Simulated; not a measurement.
# A two-dimensional sheet of SnO: a line through a two-coordinate scan, part 3 of 3

How does the energy of a two-dimensional sheet of SnO (4 atoms in the cell) vary with thickness: height of Sn4 above Sn1, all heights scaled alike, at lattice constant a of the sheet (both vectors scaled alike) = 3.948 Å?

DFT PBE+D3(BJ), scalar-relativistic, plane waves, PAW.

## (9) The run at (3.948 Å, 2.466 Å)

input.yaml

```yaml
crystal:
  lattice:
    - [3.948, 5.5606e-06, 0.0]
    - [-5.4016e-06, 3.948, 0.0]
    - [0.0, 0.0, 30.6344295364]
  atoms:
    - { symbol: Sn, position: [0.9998502647, 0.9998502647, 0.4597518409] }
    - { symbol: O, position: [0.9998512697, 0.499850813, 0.5000006557] }
    - { symbol: O, position: [0.499850813, 0.9998512697, 0.5000006557] }
    - { symbol: Sn, position: [0.4998491665, 0.4998491665, 0.5402495044] }
  periodic: [true, true, false]
basis:
  ecutwfc: 420
kpoints:
  mp_grid: { grid: [6, 6, 1] }
hamiltonian:
  xc: pbe
  dispersion: d3bj
scf:
  occupations: { method: gaussian, width: 0.02 }
output:
  forces: true
  stress: true
  eigenvalues: true
```

Run with:

```bash
dft run input.yaml --threads 1 --pin off --max-ram 3072MiB --backend cpu --events-out ev --progress --plain --runs-dir out
```

The log of the run:

```text
[... 33 lines left out ...]
SCF 1 converged in 7 iterations: F = -13183.608205 eV  dr2 = 7.09e-8
SCF converged after 7 iterations
Free energy (F): -13183.608205 eV
Harris-Foulkes:  -13183.608206 eV  (|F-HF|=5.45e-8)
Internal energy: -13183.608205 eV  (E = F + TS)
E sigma→0 (E₀):  -13183.608205 eV
Fermi energy:    -3.766205 eV
--- Per-component energies (eV) ---
  E_band       = -724.094056
  E_kinetic    = 715.868875
  E_local      = -61803.379979  (includes V_loc(G=0)·N_el)
  E_nonlocal   = 30.991442
  E_hartree    = 30743.348361
  E_xc         = -910.816606
  E_vxc        = -377.295251  (∫ρ·V_xc dr)
  E_paw        = -8585.601272  (= ΣΔE_a)
  E_vpaw       = -777.014593  (= ΣTr[D̂ρ^β])
  E_aug_tail   = 0.004714  (compensation charges beyond the density's cutoff)
  E_ewald      = 26626.484443
  E_disp       = -0.508184  (pairwise vdW)
  E_smearing   = -0.000000  (= −TS)
  E_closure    = 0.000000  (closes the sum)
  Σ components = -13183.608205   (vs F -13183.608205, Δ=0.00e0)
--- Forces (eV/Å), atoms counted from 1 ---
  atom   1  Sn     0.00000000     0.00000000     1.41052604
  atom   2  O      0.00000000     0.00000000     0.00000000
  atom   3  O      0.00000000    -0.00000000     0.00000000
  atom   4  Sn     0.00000000     0.00000000    -1.41052604
  max |Σ_I F_I| component: 2.07e-25 eV/Å
--- 2D stress c σ (N/m, compression-positive) ---
       -3.802080      -0.000000       0.000000
       -0.000000      -3.802080       0.000000
        0.000000       0.000000       0.000000
  P = ½ c Tr σ = -3.8021 N/m
--- Band table (eV; the first three rows and the last of 10) ---
  k-point 0: bands = ["-25.5994", "-25.3964", "-25.3693", "-25.3560", "-25.3560", "-25.3484", "-25.3271", "-25.3054", "-25.3050", "-25.3050", "-22.9152", "-21.0032", "-11.5901", "-9.0802", "-9.0802", "-9.0657", "-6.8058", "-6.3898", "-6.3898", "-5.2139", "-2.3304", "-2.0875", "-0.1222", "-0.0512"]
  k-point 1: bands = ["-25.5882", "-25.3941", "-25.3721", "-25.3643", "-25.3566", "-25.3401", "-25.3393", "-25.3217", "-25.3062", "-25.3005", "-22.7662", "-21.1064", "-11.5225", "-9.3092", "-9.0748", "-8.9245", "-7.0686", "-6.6027", "-6.4102", "-5.2022", "-1.7642", "-1.6446 (-1.6446°)", "-0.7901", "0.1655"]
  k-point 2: bands = ["-25.5584", "-25.4402", "-25.3771", "-25.3738", "-25.3573", "-25.3561", "-25.3290", "-25.3106", "-25.3087", "-25.2975", "-22.3759", "-21.4122", "-11.2902", "-10.0227", "-8.8481", "-8.4854", "-7.5479", "-7.1540", "-6.2667", "-5.2892", "-1.7649", "-1.4880", "-0.6317", "-0.2171"]
  k-point 9: bands = ["-25.5356", "-25.5356", "-25.3812", "-25.3812", "-25.3491", "-25.3491", "-25.3015", "-25.3015", "-25.2916", "-25.2916", "-21.6943", "-21.6943", "-11.9052", "-11.9052", "-8.3986", "-8.3986", "-6.0314", "-6.0314", "-5.8026", "-5.8026", "-2.2692", "-2.2692", "-0.2340", "-0.2340"]
  ° read free of the cell's end (the report's vacuum.weakly_bound_levels)
```

Run time: 8.5 s. Hardware: 1 thread of AMD EPYC 7R43 (Zen 3), shared host; peak memory 0.62 GiB.

Read from this run: gap on the mesh 2.87 eV; ionisation potential 5.20 eV; electron affinity 2.33 eV.

## (10) The run at (3.948 Å, 2.518 Å)

input.yaml

```yaml
crystal:
  lattice:
    - [3.948, 5.5606e-06, 0.0]
    - [-5.4016e-06, 3.948, 0.0]
    - [0.0, 0.0, 30.6344295364]
  atoms:
    - { symbol: Sn, position: [0.9998502647, 0.9998502647, 0.4589031226] }
    - { symbol: O, position: [0.9998512697, 0.499850813, 0.5000006553] }
    - { symbol: O, position: [0.499850813, 0.9998512697, 0.5000006553] }
    - { symbol: Sn, position: [0.4998491665, 0.4998491665, 0.5410982226] }
  periodic: [true, true, false]
basis:
  ecutwfc: 420
kpoints:
  mp_grid: { grid: [6, 6, 1] }
hamiltonian:
  xc: pbe
  dispersion: d3bj
scf:
  occupations: { method: gaussian, width: 0.02 }
output:
  forces: true
  stress: true
  eigenvalues: true
```

Run with:

```bash
dft run input.yaml --threads 1 --pin off --max-ram 3072MiB --backend cpu --events-out ev --progress --plain --runs-dir out
```

The log of the run:

```text
[... 34 lines left out ...]
SCF 1 converged in 8 iterations: F = -13183.525326 eV  dr2 = 1.38e-8
SCF converged after 8 iterations
Free energy (F): -13183.525326 eV
Harris-Foulkes:  -13183.525326 eV  (|F-HF|=1.17e-8)
Internal energy: -13183.525326 eV  (E = F + TS)
E sigma→0 (E₀):  -13183.525326 eV
Fermi energy:    -3.748970 eV
--- Per-component energies (eV) ---
  E_band       = -720.755430
  E_kinetic    = 714.884877
  E_local      = -61610.082081  (includes V_loc(G=0)·N_el)
  E_nonlocal   = 30.913785
  E_hartree    = 30648.584730
  E_xc         = -910.508566
  E_vxc        = -376.874316  (∫ρ·V_xc dr)
  E_paw        = -8585.417796  (= ΣΔE_a)
  E_vpaw       = -776.785019  (= ΣTr[D̂ρ^β])
  E_aug_tail   = 0.004708  (compensation charges beyond the density's cutoff)
  E_ewald      = 26528.601443
  E_disp       = -0.506425  (pairwise vdW)
  E_smearing   = -0.000000  (= −TS)
  E_closure    = -0.000000  (closes the sum)
  Σ components = -13183.525326   (vs F -13183.525326, Δ=0.00e0)
--- Forces (eV/Å), atoms counted from 1 ---
  atom   1  Sn    -0.00000000     0.00000000     1.77433644
  atom   2  O     -0.00000000     0.00000000    -0.00000000
  atom   3  O      0.00000000    -0.00000000    -0.00000000
  atom   4  Sn    -0.00000000     0.00000000    -1.77433644
  max |Σ_I F_I| component: 7.75e-26 eV/Å
--- 2D stress c σ (N/m, compression-positive) ---
       -4.131026      -0.000000       0.000000
       -0.000000      -4.131026       0.000000
        0.000000       0.000000       0.000000
  P = ½ c Tr σ = -4.1310 N/m
--- Band table (eV; the first three rows and the last of 10) ---
  k-point 0: bands = ["-25.5393", "-25.3622", "-25.3348", "-25.3169", "-25.3141", "-25.3141", "-25.2868", "-25.2679", "-25.2679", "-25.2666", "-22.7276", "-20.8699", "-11.5336", "-9.0888", "-8.8746", "-8.8746", "-6.6834", "-6.1992", "-6.1992", "-5.2134", "-2.2898", "-1.9664 (-1.9664°)", "-0.1084", "-0.0428"]
  k-point 1: bands = ["-25.5285", "-25.3588", "-25.3373", "-25.3272", "-25.3158", "-25.3038", "-25.2980", "-25.2817", "-25.2693", "-25.2632", "-22.5837", "-20.9701", "-11.4546", "-9.2896", "-8.8782", "-8.7199", "-6.9497", "-6.4112", "-6.2663", "-5.1998", "-1.7259 (-1.7259°)", "-1.5544 (-1.5544°)", "-0.7966", "0.1855"]
  k-point 2: bands = ["-25.5000", "-25.3927", "-25.3417", "-25.3373", "-25.3208", "-25.3177", "-25.2924", "-25.2739", "-25.2697", "-25.2600", "-22.2051", "-21.2674", "-11.1963", "-9.9347", "-8.6764", "-8.2834", "-7.4236", "-6.9596", "-6.2036", "-5.2819", "-1.7805", "-1.5147", "-0.6064", "-0.1800"]
  k-point 9: bands = ["-25.4770", "-25.4770", "-25.3473", "-25.3473", "-25.3142", "-25.3142", "-25.2659", "-25.2659", "-25.2540", "-25.2540", "-21.5404", "-21.5404", "-11.7173", "-11.7173", "-8.2741", "-8.2741", "-6.0327", "-6.0327", "-5.6246", "-5.6246", "-2.2982", "-2.2982", "-0.2832", "-0.2832"]
  ° read free of the cell's end (the report's vacuum.weakly_bound_levels)
```

Wall time 9.7 s (1 thread of AMD EPYC 7R43 (Zen 3), shared host); peak memory 0.62 GiB.

From the log: gap on the mesh 2.90 eV; ionisation potential 5.20 eV; electron affinity 2.30 eV.

## (11) Results

What follows sums up all 3 parts.

```
thickness: height of Sn4 above Sn1, all heights scaled alike (Å)  step  energy (meV/atom)  slope (meV/atom per Å)  band gap on the k-mesh (eV)
                                                           2.210     3                4.3                    −135                         2.48
                                                           2.262     4                  0                     −32                         2.61
                                                           2.313     5                0.9                      67                         2.74
                                                           2.364     6                  7                     164                         2.79
                                                           2.415     8                 18                     260                         2.83
                                                           2.466     9                 33                     353                         2.87
                                                           2.518    10                 54                     444                         2.90
```

Energies count from the lowest point of the line. Slopes come from the forces (and the stress, where the cell changes), not from differences of energies.

| run | outcome |
| --- | --- |
| step 7, run with mp_grid.grid [4, 4, 1], lower_state_search standard (against step 6) | +0.1 meV/atom |

Along the line the energy is lowest at 2.262 Å. Energies and slopes round the minimum, fitted together, put the minimum at 2.2788 Å, with a curvature of about 1900 meV/atom per Å². The highest point computed, at 2.518 Å, lies 54 meV/atom above the lowest. This is one cut through a surface in two coordinates; the map's lowest point lies off it.

These are semilocal Kohn-Sham gaps, which aren't the measured quantity. Such gaps usually fall short of the measured ones.
